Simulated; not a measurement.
# Cu3W2: what a guessed cell relaxes into, part 3 of 3

The task: take a trial cell of Cu3W2 to zero force and stress.

DFT PBE, scalar-relativistic, plane waves, PAW. Earlier steps stand in the parts before.

**5. Variant: mp_grid.grid [18, 18, 9]**

Contents of input.yaml:

```yaml
crystal:
  lattice:
    - [3.2200333944, 0.0, 0.0]
    - [0.0, 3.2200333944, 0.0]
    - [0.0, 0.0, 7.6141223533]
  atoms:
    - { symbol: Cu, position: [0.0, 0.0, 0.0] }
    - { symbol: Cu, position: [0.5, 0.0, 0.770440584] }
    - { symbol: Cu, position: [0.0, 0.5, 0.229559416] }
    - { symbol: W, position: [0.5, 0.0, 0.410487944] }
    - { symbol: W, position: [0.0, 0.5, 0.589512056] }
basis:
  ecutwfc: 420
kpoints:
  mp_grid: { grid: [18, 18, 9] }
hamiltonian:
  xc: pbe
scf:
  occupations: { method: gaussian, width: 0.1 }
output:
  forces: true
  eigenvalues: true
  stress: true
```

On the command line:

```bash
dft run input.yaml --threads 1 --pin off --max-ram 2560MiB --backend cpu --events-out ev --progress --plain --runs-dir out
```

What it wrote (excerpt; [...] marks lines left out):

```text
Warning: RAYON_NUM_THREADS=1 ignored (pool sized by the plan → 1); use --threads N
[...]
Pseudopotentials: kind: paw
Pseudopotential: Cu, paw, valence charge 19, recommended cutoff 420 eV (normal), Cu.paw
Pseudopotential: W, paw, valence charge 14, recommended cutoff 420 eV (normal), W.paw
Functional definition: PBE
[...]
Crystal: 5 atoms, lattice volume = 78.948 Å³
[...]
  atom   2  Cu     0.00000000     0.00000000     0.00608917
  atom   3  Cu    -0.00000000     0.00000000    -0.00608917
  atom   4  W     -0.00000000     0.00000000    -0.01839282
  atom   5  W      0.00000000     0.00000000     0.01839282
[...]
--- Stress (GPa, compression-positive) ---
       -0.057317       0.000000      -0.000000
        0.000000      -0.057317       0.000000
       -0.000000       0.000000       0.021760
  P = ⅓ Tr σ = -0.0310 GPa (-0.310 kbar)
--- Band table (eV; the first three rows and the last of 275) ---
[...]
```

It took 2.5 min on 1 thread of Intel Xeon at 2.50GHz (Skylake/Cascade Lake), shared host; peak memory 0.93 GiB.

```tsv
run	ending	energy change	pressure (GPa)	gap (eV)	force (eV/Å)	cycles	time
step 4	converged	0	0.0	0.00	0.00	-	6.9 min
variant	converged	-0.8 meV/atom	0.0	0.00	0.02	9	2.5 min
```

Changing the k-point mesh moves the energy by -0.8 meV/atom. The energy is not variational in the mesh, so the sign tells nothing.

**6. Summary of results**

This closing draws on all 3 parts. Changes of volume or cell count from the first structure of part 1.

| quantity | value |
| --- | --- |
| symmetry at the end (tolerance 0.05 Å) | space group P-4m2 (No. 115) |
| conventional cell | a = 3.220 Å, b = 3.220 Å, c = 7.614 Å, α = 90.00°, β = 90.00°, γ = 90.00° |
| volume | 15.79 Å³/atom |
| energy over the elements | +0.65 eV/atom |
| gap on the mesh | none (metal) |

The space group P-4m2 (No. 115) is kept, and the volume per atom grows by 25.7 % from the first guess. With a positive formation energy it can't be a ground state. No finished test with a distortion of lower symmetry is shown, so the end may be a saddle point. Spin-orbit coupling is left out for W.
